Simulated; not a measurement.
# TaCo3: one candidate structure, part 2 of 2

Aim: relax TaCo3 from this start, structure listed in a database for this formula (Pm-3m, No. 221), and see where it ends.

DFT r2SCAN, scalar-relativistic, plane waves, PAW. The steps go on from the part before.

## (4) Changing settings: mp_grid.grid [6, 6, 6], occupations.method tetrahedron, width left out

Contents of input.yaml:

```yaml
crystal:
  lattice:
    - [3.6188564955, 0.0, 0.0]
    - [0.0, 3.6188564955, 0.0]
    - [0.0, 0.0, 3.6188564955]
  atoms:
    - { symbol: Ta, position: [0.0, 0.0, 0.0], spin: -0.32 }
    - { symbol: Co, position: [0.0, 0.5, 0.5], spin: 0.92 }
    - { symbol: Co, position: [0.5, 0.5, 0.0], spin: 0.92 }
    - { symbol: Co, position: [0.5, 0.0, 0.5], spin: 0.92 }
basis:
  ecutwfc: 500
kpoints:
  mp_grid: { grid: [6, 6, 6] }
hamiltonian:
  xc: r2scan
scf:
  occupations: { method: tetrahedron }
output:
  forces: true
  eigenvalues: true
  stress: true
magnetization:
  spin_polarized: true
```

Started as:

```
$ dft run input.yaml --threads 1 --pin off --max-ram 2560MiB --backend cpu --events-out ev --progress --plain --runs-dir out
```

What it wrote:

```text
Warning: output.forces, output.stress, relax.cell or npt_langevin: where a Kohn–Sham band that disperses or a degenerate level is filled in part under the method tetrahedron, the forces or the stress that this run publishes need not agree with its energy (scf.occupations.method in the input reference, under Limitations); prefer a smearing scheme for the forces or the stress
Warning: RAYON_NUM_THREADS=1 ignored (pool sized by the plan → 1); use --threads N
Engine: dft, aarch64-unknown-linux-gnu
Pseudopotentials: kind: paw
Pseudopotential: Ta, paw, valence charge 13, recommended cutoff 500 eV (meta_gga), Ta.paw
Pseudopotential: Co, paw, valence charge 17, recommended cutoff 500 eV (meta_gga), Co.paw
Functional definition: r2SCAN
  parameter k0 = 0.174
  parameter k1 = 0.065
  parameter a1 = 4.9479
  exchange = r2scan_x(k0 = k0, k1 = k1, a1 = a1)
  correlation = r2scan_c
Crystal: 4 atoms, lattice volume = 47.393 Å³
Basis set: ecut = 500 eV, 1213 PW (Γ), exchange–correlation on 108×108×108 points (64 copies of the dense FFT grid, shifted against one another)
Bands: 41, of which v1, the nominal top of the filled ones, is band 32 counted from 1 (31 counted from 0)
Symmetry: 48 space group operations
Space group: Pm-3m (ITA 221), of the structure as read, at distance tolerance 3.6e-5 Å
Magnetic group: BNS 221.92 (UNI 1594), of the structure as read, at distance tolerance 3.6e-5 Å
k-points: 20 of 216
Non-local potential: Ta, projectors of the file, l = 0: 3, l = 1: 2, l = 2: 2, l = 3: 1
Non-local potential: Co, projectors of the file, l = 0: 3, l = 1: 2, l = 2: 3, l = 3: 1
PAW form: soft (Blöchl's): semilocal exchange-correlation on the pseudo side does not see the compensation charge
PAW frozen core: Ta, regenerated for the run's functional (the file was generated under x = pbe(κ = 0.804, μ = 0.2195149727645171), c = pbe(β = 0.06672455060314922))
PAW frozen core: Co, regenerated for the run's functional (the file was generated under x = pbe(κ = 0.804, μ = 0.2195149727645171), c = pbe(β = 0.06672455060314922))
PAW one-centre angular grid: Ta, 590 points (default); XC on 160 Gauss nodes
PAW one-centre angular grid: Co, 590 points (default); XC on 160 Gauss nodes
Initial density: superposition of atomic densities (chi_scale 0.1, normalization cell)
Starting moments: Σ|m| = 3.08 μB on 4 of 4 sites
Initial wavefunctions: pseudopotential atomic-orbital guess
Functional: x = r2scan, c = r2scan; τ floored in thin density (d = 2e-4 eV/Å³)
SCF iter   1: F=—  HF=-25339.697224 eV  |F-HF|=—  |Δ(HF+E_count)|=         —  Δρ=5.49e-2 (↑3.85e-2 ↓5.49e-2)  dr2=5.69e0  dr2_τ=9.00e-2  dr2_m=9.99e-2  M=1.737 μB ∫|m|=2.472 μB  β_m=0.30  ethr=3.10e-3  ⟨swp⟩=5.1  Hψ=5348  notcnv=0
preconditioner: auto → Kerker (q_TF=auto, 2.868 Å⁻¹)  [metal: no gap  n_scr=18 (ndim 8)  ℏωp=30.5 eV  f_vac=0.000]
spin=Collinear: Kerker preconditioning applied to the charge; magnetization (m = ρ↑ − ρ↓) channel mixes plain (no charge-response kernel on spin).
SCF iter   2: F=—  HF=-25339.329998 eV  |F-HF|=—  |Δ(HF+E_count)|=   3.67e-1  Δρ=2.95e-2 (↑2.33e-2 ↓2.95e-2)  dr2=1.23e0  dr2_τ=1.73e-2  dr2_m=3.93e-2  M=1.767 μB ∫|m|=2.597 μB  β_m=0.30  ethr=3.10e-3  ⟨swp⟩=2.9  Hψ=2767  notcnv=0  defer=63  κ⁻¹=1.0e0(r=1)
SCF iter   3: F=—  HF=-25339.259149 eV  |F-HF|=—  |Δ(HF+E_count)|=   7.08e-2  Δρ=1.97e-2 (↑1.46e-2 ↓1.97e-2)  dr2=7.00e-1  dr2_τ=6.41e-3  dr2_m=2.10e-2  M=1.752 μB ∫|m|=2.667 μB  β_m=0.30  ethr=1.93e-3  ⟨swp⟩=2.3  Hψ=1875  notcnv=0  defer=63  κ⁻¹=4.6e-2(r=2)
SCF iter   4: F=—  HF=-25339.213461 eV  |F-HF|=—  |Δ(HF+E_count)|=   4.57e-2  Δρ=1.22e-2 (↑7.68e-3 ↓1.22e-2)  dr2=9.88e-2  dr2_τ=9.55e-3  dr2_m=1.70e-2  M=1.750 μB ∫|m|=2.778 μB  β_m=0.30  ethr=1.09e-3  ⟨swp⟩=2.9  Hψ=2902  notcnv=0  defer=63  κ⁻¹=2.7e-4(r=3)
SCF iter   5: F=—  HF=-25339.240469 eV  |F-HF|=—  |Δ(HF+E_count)|=   2.70e-2  Δρ=7.82e-3 (↑7.82e-3 ↓5.37e-3)  dr2=1.92e-2  dr2_τ=1.02e-3  dr2_m=1.39e-2  M=1.750 μB ∫|m|=2.828 μB  β_m=1.00  ethr=1.54e-4  ⟨swp⟩=2.5  Hψ=2652  notcnv=0  defer=63  κ⁻¹=1.8e-4(r=4)
SCF iter   6: F=—  HF=-25339.262172 eV  |F-HF|=—  |Δ(HF+E_count)|=   2.17e-2  Δρ=4.77e-3 (↑4.62e-3 ↓4.77e-3)  dr2=1.37e-3  dr2_τ=3.43e-4  dr2_m=9.22e-3  M=1.749 μB ∫|m|=2.997 μB  β_m=1.00  ethr=3.00e-5  ⟨swp⟩=3.0  Hψ=3258  notcnv=0  defer=63  κ⁻¹=2.3e-5(r=5)
SCF iter   7: F=—  HF=-25339.268081 eV  |F-HF|=—  |Δ(HF+E_count)|=   5.91e-3  Δρ=2.94e-3 (↑2.94e-3 ↓1.79e-3)  dr2=1.37e-3  dr2_τ=5.67e-5  dr2_m=2.19e-3  M=1.753 μB ∫|m|=3.078 μB  β_m=1.00  ethr=2.15e-6  ⟨swp⟩=3.1  Hψ=3366  notcnv=0  defer=63  κ⁻¹=5.2e-6(r=6)
SCF iter   8: F=—  HF=-25339.274754 eV  |F-HF|=—  |Δ(HF+E_count)|=   6.67e-3  Δρ=2.89e-3 (↑2.89e-3 ↓1.04e-3)  dr2=4.67e-3  dr2_τ=2.78e-5  dr2_m=8.88e-4  M=1.757 μB ∫|m|=3.126 μB  β_m=1.20  ethr=2.15e-6  ⟨swp⟩=2.2  Hψ=2567  notcnv=0  defer=63
Mixer restart at iter 8: flushing history
spin-set hold released at iteration 8 (site moments contracting): the magnetisation degrees of freedom join the quasi-Newton model from the next iteration; the mixer history was flushed
SCF iter   9: F=—  HF=-25339.278668 eV  |F-HF|=—  |Δ(HF+E_count)|=   3.91e-3  Δρ=1.35e-3 (↑8.22e-4 ↓1.35e-3)  dr2=3.11e-4  dr2_τ=2.52e-5  dr2_m=3.58e-4  M=1.763 μB ∫|m|=3.165 μB  β_m=1.20  ethr=2.15e-6  ⟨swp⟩=2.9  Hψ=2630  notcnv=0  defer=63  κ⁻¹=1.0e0(r=1)
SCF iter  10: F=—  HF=-25339.282575 eV  |F-HF|=—  |Δ(HF+E_count)|=   3.91e-3  Δρ=9.54e-4 (↑9.29e-4 ↓9.54e-4)  dr2=4.45e-4  dr2_τ=4.85e-6  dr2_m=1.80e-4  M=1.767 μB ∫|m|=3.195 μB  β_m=1.20  ethr=4.86e-7  ⟨swp⟩=2.7  Hψ=2715  notcnv=0  defer=63  κ⁻¹=2.4e-2(r=2)
SCF iter  11: F=—  HF=-25339.287579 eV  |F-HF|=—  |Δ(HF+E_count)|=   5.00e-3  Δρ=7.04e-4 (↑5.32e-4 ↓7.04e-4)  dr2=1.50e-4  dr2_τ=2.82e-6  dr2_m=4.47e-5  M=1.775 μB ∫|m|=3.248 μB  β_m=1.20  ethr=4.86e-7  ⟨swp⟩=3.0  Hψ=3384  notcnv=0  defer=63  κ⁻¹=4.4e-3(r=3)
SCF iter  12: F=—  HF=-25339.289750 eV  |F-HF|=—  |Δ(HF+E_count)|=   2.17e-3  Δρ=4.60e-4 (↑2.50e-4 ↓4.60e-4)  dr2=1.24e-4  dr2_τ=6.36e-7  dr2_m=6.72e-6  M=1.783 μB ∫|m|=3.302 μB  β_m=1.20  ethr=2.34e-7  ⟨swp⟩=3.1  Hψ=3757  notcnv=0  defer=63  κ⁻¹=2.0e-3(r=4)
SCF iter  13: F=—  HF=-25339.289481 eV  |F-HF|=—  |Δ(HF+E_count)|=   2.69e-4  Δρ=1.64e-4 (↑1.64e-4 ↓1.52e-4)  dr2=5.21e-5  dr2_τ=2.01e-7  dr2_m=1.28e-7  M=1.787 μB ∫|m|=3.332 μB  β_m=1.20  ethr=1.94e-7  ⟨swp⟩=3.0  Hψ=3430  notcnv=0  defer=63  κ⁻¹=1.6e-3(r=5)
SCF iter  14: F=—  HF=-25339.289569 eV  |F-HF|=—  |Δ(HF+E_count)|=   8.79e-5  Δρ=1.05e-4 (↑7.04e-5 ↓1.05e-4)  dr2=3.99e-6  dr2_τ=1.70e-7  dr2_m=7.39e-7  M=1.787 μB ∫|m|=3.330 μB  β_m=1.20  ethr=8.14e-8  ⟨swp⟩=2.6  Hψ=2558  notcnv=0  defer=63  κ⁻¹=1.3e-4(r=6)
SCF iter  15: F=—  HF=-25339.289711 eV  |F-HF|=—  |Δ(HF+E_count)|=   1.42e-4  Δρ=5.16e-5 (↑4.08e-5 ↓5.16e-5)  dr2=3.11e-6  dr2_τ=5.11e-8  dr2_m=5.84e-8  M=1.786 μB ∫|m|=3.321 μB  β_m=1.20  ethr=6.24e-9  ⟨swp⟩=3.1  Hψ=3695  notcnv=0  defer=63  κ⁻¹=6.7e-5(r=7)
SCF iter  16: F=—  HF=-25339.289742 eV  |F-HF|=—  |Δ(HF+E_count)|=   3.11e-5  Δρ=3.48e-5 (↑2.96e-5 ↓3.48e-5)  dr2=1.79e-6  dr2_τ=7.50e-9  dr2_m=6.36e-8  M=1.785 μB ∫|m|=3.318 μB  β_m=1.20  ethr=4.86e-9  ⟨swp⟩=3.0  Hψ=3374  notcnv=0  defer=63  κ⁻¹=2.0e-5(r=8)
SCF iter  17: F=—  HF=-25339.289714 eV  |F-HF|=—  |Δ(HF+E_count)|=   2.82e-5  Δρ=2.13e-5 (↑1.37e-5 ↓2.13e-5)  dr2=4.01e-7  dr2_τ=2.57e-9  dr2_m=1.54e-8  M=1.785 μB ∫|m|=3.321 μB  β_m=1.20  ethr=2.79e-9  ⟨swp⟩=2.9  Hψ=3197  notcnv=0  defer=63  κ⁻¹=8.5e-5(r=8)
SCF iter  18: F=—  HF=-25339.289718 eV  |F-HF|=—  |Δ(HF+E_count)|=   4.05e-6  Δρ=8.78e-6 (↑8.54e-6 ↓8.78e-6)  dr2=4.94e-8  dr2_τ=8.48e-10  dr2_m=2.11e-9  M=1.785 μB ∫|m|=3.321 μB  β_m=1.20  ethr=1.56e-10  ⟨swp⟩=7.0  Hψ=6523  notcnv=0  κ⁻¹=5.7e-5(r=8)
SCF iter  19: F=—  HF=-25339.289728 eV  |F-HF|=—  |Δ(HF+E_count)|=   9.76e-6  Δρ=8.50e-6 (↑4.57e-6 ↓8.50e-6)  dr2=2.11e-8  dr2_τ=9.00e-10  dr2_m=5.41e-9  M=1.785 μB ∫|m|=3.320 μB  β_m=1.20  ethr=7.72e-11  ⟨swp⟩=4.8  Hψ=5258  notcnv=0  κ⁻¹=1.7e-5(r=8)
SCF iter  20: F=-25339.289722 eV  HF=-25339.289722 eV  |F-HF|=1.35e-8  |Δ(HF+E_count)|=   6.15e-6  Δρ=3.73e-6 (↑3.73e-6 ↓3.21e-6)  dr2=8.98e-9  dr2_τ=1.41e-10  dr2_m=4.87e-11  M=1.785 μB ∫|m|=3.320 μB  ethr=3.29e-11  ⟨swp⟩=4.1  Hψ=4975  notcnv=0
SCF 1 converged in 20 iterations: F = -25339.289722 eV  dr2 = 8.98e-9
this state was not tested for a lower state beside it, because cold or Methfessel-Paxton smearing, or corrected tetrahedra, fill the levels in a way that the test cannot read (fill_not_monotonic; see scf.lower_state_search)
SCF converged after 20 iterations
Magnetization: 1.7854 μB (32.8927 up, 31.1073 down)
Absolute magnetization: 3.3234 μB (∫|ρ↑−ρ↓|, with the PAW one-centre terms)
Spin contamination: 0.2113 ħ² per cell (⟨S²⟩ above its minimum at these occupations)
Per-site moments (μB) at R_I (Å): [(-0.287078686406863, 1.0555536618449768), (0.8306340327522763, 1.0555536618449768), (0.8306340327522765, 1.0555536618449768), (0.8306340327522763, 1.0555536618449768)]
Free energy (F): -25339.289722 eV
Harris-Foulkes:  -25339.289722 eV  (|F-HF|=1.35e-8)
Internal energy: -25339.284944 eV  (E = F + TS)
E sigma→0 (E₀):  -25339.289722 eV
Entropy (-TS):   -0.004777 eV (-1.194 meV/atom)
Fermi energy:    19.962372 eV
--- Per-component energies (eV) ---
  E_band       = -826.495862
  E_kinetic    = 1740.769712
  E_local      = -9338.393150  (includes V_loc(G=0)·N_el)
  E_nonlocal   = 1382.473863
  E_hartree    = 3948.682510
  E_xc         = -680.609275
  E_vxc        = -916.963600  (∫ρ·V_xc dr)
  E_paw        = -12996.094689  (= ΣΔE_a)
  E_vpaw       = -1647.582437  (= ΣTr[D̂ρ^β])
  E_aug_tail   = 0.000177  (compensation charges beyond the density's cutoff)
  E_vtau       = 55.827859  (kinetic-family band-sum trace: ∫τ·v_τ [+ j·A + Jᵃ·Aᵃ] dr)
  E_ewald      = -9394.472195
  E_core_change = -1.641899  (= ΣΔE_core)
  E_smearing   = -0.004777  (= −TS)
  E_closure    = 0.000000  (closes the sum)
  Σ components = -25339.289722   (vs F -25339.289722, Δ=0.00e0)
--- Forces (eV/Å), atoms counted from 1 ---
  atom   1  Ta    -0.00000000     0.00000000     0.00000000
  atom   2  Co     0.00000000     0.00000000    -0.00000000
  atom   3  Co     0.00000000     0.00000000     0.00000000
  atom   4  Co     0.00000000    -0.00000000     0.00000000
  max |Σ_I F_I| component: 1.84e-28 eV/Å
--- Stress (GPa, compression-positive) ---
       -0.036771       0.000000       0.000000
        0.000000      -0.036771       0.000000
        0.000000       0.000000      -0.036771
  P = ⅓ Tr σ = -0.0368 GPa (-0.368 kbar)
--- Band table (eV; the first three rows and the last of 40) ---
  k-point 0 ↑: bands = ["-78.9861", "-78.9490", "-78.9490", "-49.5336", "-40.8858", "-40.8858", "-40.8858", "-40.8212", "-40.8212", "-40.8212", "-40.6598", "-40.6598", "-40.6598", "-15.3727", "-15.3727", "-15.3727", "10.7786", "14.3245", "14.3245", "15.5639", "15.5639", "15.5639", "15.5971", "17.8824", "17.8824", "17.8824", "19.1311", "19.1311", "19.3566", "19.7696", "19.7696", "19.7696", "22.3463", "22.3463", "23.1165", "23.1165", "23.1165", "24.4906", "24.4906", "24.4906", "30.8884"]
  k-point 1 ↑: bands = ["-78.9839", "-78.9511", "-78.9489", "-49.5336", "-40.8802", "-40.8802", "-40.8773", "-40.8231", "-40.8231", "-40.8219", "-40.6681", "-40.6634", "-40.6634", "-15.3999", "-15.3737", "-15.3737", "11.1977", "14.5564", "14.5626", "15.7088", "15.7292", "15.7467", "15.7467", "17.7196", "17.9994", "17.9994", "18.9827", "19.1560", "19.2217", "19.2734", "19.2734", "19.7700", "20.9800", "22.1246", "22.2729", "22.2729", "23.3173", "24.4351", "25.6463", "25.6463", "31.4998"]
  k-point 2 ↑: bands = ["-78.9782", "-78.9568", "-78.9489", "-49.5336", "-40.8666", "-40.8666", "-40.8579", "-40.8292", "-40.8292", "-40.8232", "-40.6871", "-40.6709", "-40.6709", "-15.4539", "-15.3758", "-15.3758", "12.3368", "14.8253", "15.1435", "16.0674", "16.1127", "16.2819", "16.2819", "17.2779", "18.1130", "18.1130", "18.4306", "18.4306", "18.5423", "18.7977", "19.1735", "19.2452", "19.7708", "21.1966", "21.1966", "21.6694", "23.1597", "24.3287", "27.5731", "27.5731", "30.3269"]
  k-point 19 ↓: bands = ["-77.5831", "-77.5831", "-77.5831", "-49.7107", "-39.5872", "-39.5872", "-39.5872", "-39.4494", "-39.4262", "-39.4262", "-39.4262", "-39.2217", "-39.2217", "-15.6974", "-15.6974", "-15.6974", "14.7242", "14.7242", "14.7242", "15.5486", "18.5638", "18.5638", "18.7499", "18.7499", "18.7499", "18.8472", "18.8472", "18.8472", "19.3876", "20.2211", "20.2211", "20.2211", "21.1482", "21.1482", "21.1482", "22.6198", "22.6198", "22.6198", "24.1819", "24.1819", "28.3952"]
```

Wall time 30 s (1 thread of Arm Neoverse V1, shared host); peak memory 0.48 GiB.

```
    run     ending        energy change  pressure (GPa)  gap (eV)  abs. moment (μB)  force (eV/Å)  cycles     time
 step 3  converged                    0             0.0      0.00              3.36          0.00       -  5.7 min
variant  converged  +0.2 meV/atom (σ→0)             0.0      0.00              3.32          0.00      20     30 s
```

Changing the k-point mesh and smearing leaves the energy as it was (+0.2 meV/atom).

## (5) Results

What follows sums up all 2 parts. Changes of volume or cell count from the first structure of part 1.

Formation energies count from the elements, computed with the same settings in runs not shown here.

| quantity | value |
| --- | --- |
| cell | a = 3.619 Å, b = 3.619 Å, c = 3.619 Å, α = 90.00°, β = 90.00°, γ = 90.00° |
| space group | Pm-3m (No. 221) |
| volume | 11.85 Å³/atom |
| gap on the mesh | none (metal) |
| formation energy from the elements | -0.098 eV/atom |
| largest moment | 0.85 μB |

What this shows: The space group stayed Pm-3m, and from the first guess the volume went from 11.89 to 11.85 Å³/atom. With -0.10 eV/atom it lies under the elements, which doesn't yet make it stable against other compounds of them. The magnetic state reached may not be the lowest one. Spin-orbit coupling is left out for Ta. 
